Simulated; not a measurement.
# YNi2B2C (I4/mmm): the equilibrium volume, part 3 of 3

Aim: the volume at which the pressure of YNi2B2C (I4/mmm) vanishes.

DFT r²SCAN, scalar-relativistic, plane waves, PAW (the target; the first runs use scalar-relativistic PBE). Earlier steps stand in the parts before.

## 4. Next volume: 10.692 Å³/atom, shape and atoms relaxed

File input.yaml:

```yaml
crystal:
  lattice:
    - [-1.7588798851, 1.7588798851, 5.1841208409]
    - [1.7588798851, -1.7588798851, 5.1841208409]
    - [1.7588798851, 1.7588798851, -5.1841208409]
  atoms:
    - { symbol: B, position: [0.1435608324, 0.1435608324, 0.0] }
    - { symbol: B, position: [0.8564391676, 0.8564391676, 0.0] }
    - { symbol: C, position: [0.0, 0.0, 0.0] }
    - { symbol: Ni, position: [0.75, 0.25, 0.5], spin: 0.05 }
    - { symbol: Ni, position: [0.25, 0.75, 0.5], spin: 0.05 }
    - { symbol: "Y", position: [0.5, 0.5, 0.0] }
basis:
  ecutwfc: 500
  ecutrho_ratio: 4
kpoints:
  mp_grid: { grid: [12, 12, 12] }
hamiltonian:
  xc: r2scan
scf:
  occupations: { method: gaussian, width: 0.05 }
output:
  forces: true
  stress: true
  eigenvalues: true
  populations: true
magnetization:
  spin_polarized: true
relax:
  f_tol: 0.01
  max_steps: 40
  cell: { stress_tol: 0.1, fix: [volume] }
```

The run is started by

```
dft run input.yaml --threads 4 --pin off --max-ram 7168MiB --backend cpu --events-out ev --progress --plain --runs-dir out
```

Output, shortened:

```text
Warning: RAYON_NUM_THREADS=4 ignored (pool sized by the plan → 4); use --threads N
[...]
Pseudopotentials: kind: paw
Pseudopotential: B, paw, valence charge 3, recommended cutoff 500 eV (meta_gga), B.paw
Pseudopotential: C, paw, valence charge 4, recommended cutoff 500 eV (meta_gga), C.paw
Pseudopotential: Ni, paw, valence charge 18, recommended cutoff 500 eV (meta_gga), Ni.paw
[...]
    - { symbol: Ni, position: [0.24999999999999997, 0.7500000000000001, 0.5000000000000001] }
    - { symbol: Y, position: [0.5, 0.5, 2.2163086876996848e-35] }
--- Löwdin populations: 6 sites ---
  site symbol       q [e]    m [muB]
     0      B      3.6398     0.0000
     1      B      3.6398     0.0000
     2      C      4.4858    -0.0000
     3     Ni     17.3440     0.0001
     4     Ni     17.3440     0.0001
     5      Y     10.2373     0.0000
  spilling = 0.005425 (of n_electrons = 57.000000)
```

Run time: 4.4 min. Hardware: 4 threads of Arm Neoverse V1, shared host; peak memory 1.1 GiB.

Relaxation path:

| step | energy from step 1 (meV/atom) | largest force component (eV/Å) | pressure (GPa) | volume (Å³/atom) |
| --- | --- | --- | --- | --- |
| 1 | 0.0 | 0.110 | 0.89 | 10.692 |
| 2 | -0.1 | 0.059 | 0.84 | 10.692 |
| 3 | -0.1 | 0.008 | 0.78 | 10.692 |
| 4 | -0.1 | 0.008 | 0.78 | 10.692 |

Step 1 is the start. Step 4 repeats the geometry before it on a plane-wave basis chosen anew for the final cell, which leaves the energy as it was. The run keeps the 16 symmetry operations that it found, so it can't reach a distortion that breaks them.

In short: volume 10.692 Å³/atom, pressure 0.78 GPa, metallic, no moment left.

## 5. Stepping to 10.734 Å³/atom, shape and atoms relaxed

input.yaml: that of step 4 with these lines changed.

```diff
@@ -2,8 +2,8 @@
   lattice:
-    - [-1.7588798851, 1.7588798851, 5.1841208409]
-    - [1.7588798851, -1.7588798851, 5.1841208409]
-    - [1.7588798851, 1.7588798851, -5.1841208409]
+    - [-1.7601123271, 1.7601123271, 5.1973526514]
+    - [1.7601123271, -1.7601123271, 5.1973526514]
+    - [1.7601123271, 1.7601123271, -5.1973526514]
   atoms:
-    - { symbol: B, position: [0.1435608324, 0.1435608324, 0.0] }
-    - { symbol: B, position: [0.8564391676, 0.8564391676, 0.0] }
+    - { symbol: B, position: [0.1437569481, 0.1437569481, 0.0] }
+    - { symbol: B, position: [0.8562430519, 0.8562430519, 0.0] }
     - { symbol: C, position: [0.0, 0.0, 0.0] }
```

The run is started by

```
dft run input.yaml --threads 4 --pin off --max-ram 7168MiB --backend cpu --events-out ev --progress --plain --runs-dir out
```

Output, shortened:

```text
Warning: RAYON_NUM_THREADS=4 ignored (pool sized by the plan → 4); use --threads N
[...]
[... 4 set-up lines as earlier in the session ...]
[...]
    - { symbol: Ni, position: [0.24999999999999997, 0.7500000000000001, 0.5000000000000001] }
    - { symbol: Y, position: [0.5, 0.5, 2.6357888072342986e-36] }
--- Löwdin populations: 6 sites ---
  site symbol       q [e]    m [muB]
     0      B      3.6402     0.0000
     1      B      3.6402     0.0000
     2      C      4.4866    -0.0000
     3     Ni     17.3447     0.0001
     4     Ni     17.3447     0.0001
     5      Y     10.2340     0.0000
  spilling = 0.005432 (of n_electrons = 57.000000)
```

It took 2.9 min on 4 threads of Arm Neoverse V1, shared host; peak memory 1.1 GiB.

Step by step:

| step | energy from step 1 (meV/atom) | largest force component (eV/Å) | pressure (GPa) | volume (Å³/atom) |
| --- | --- | --- | --- | --- |
| 1 | 0.0 | 0.016 | -0.02 | 10.734 |
| 2 | 0.0 | 0.008 | -0.01 | 10.734 |
| 3 | 0.0 | 0.008 | -0.01 | 10.734 |

Step 1 is the start. Step 3 repeats the geometry before it on a plane-wave basis chosen anew for the final cell, which leaves the energy as it was.

Read off: volume 10.734 Å³/atom, pressure -0.01 GPa, no gap, no moment left.

## 6. The way to zero pressure

| step | level | mesh | relaxed | volume (Å³/atom) | pressure (GPa) |
| --- | --- | --- | --- | --- | --- |
| 2 | PBE | 8×8×8 | all | 10.887 | 0.04 |
| 3 | r²SCAN | 12×12×12 | shape, atoms | 10.887 | -2.69 |
| 4 | r²SCAN | 12×12×12 | shape, atoms | 10.692 | 0.78 |
| 5 | r²SCAN | 12×12×12 | shape, atoms | 10.734 | -0.01 |

The cell before and after:

| cell as typed | before | after | change |
| --- | --- | --- | --- |
| a (Å) | 5.761 | 5.762 | 0 % |
| b (Å) | 5.761 | 5.762 | 0 % |
| c (Å) | 5.761 | 5.762 | 0 % |
| α (°) | 144.13 | 144.42 | +0.30° |
| β (°) | 144.13 | 144.42 | +0.30° |
| γ (°) | 51.64 | 51.19 | -0.45° |
| volume (Å³/atom) | 10.886 | 10.734 | -1.4 % |
| shortest distance (Å) | 1.493 | 1.494 | +0.1 % |
| space group | I4/mmm | I4/mmm | same |

## 7. Summary of results

What follows sums up all 3 parts. Changes of volume or cell count from the first structure of part 1.

| quantity | value |
| --- | --- |
| volume | 10.734 Å³/atom |
| pressure | -0.01 GPa |
| conventional cell | a = 3.520 Å, b = 3.520 Å, c = 10.393 Å, α = 90.00°, β = 90.00°, γ = 90.00° |
| gap on the mesh | none (metal) |

What this shows: Over the 4 runs shown the cell moved from 10.89 to 10.73 Å³/atom, a change of -1.4 %, where the pressure is zero within 0.01 GPa. r²SCAN puts the volume about 1 % below the PBE estimate, which also had a coarser mesh. A run loses the moments it was seeded with; other starts can end magnetic.
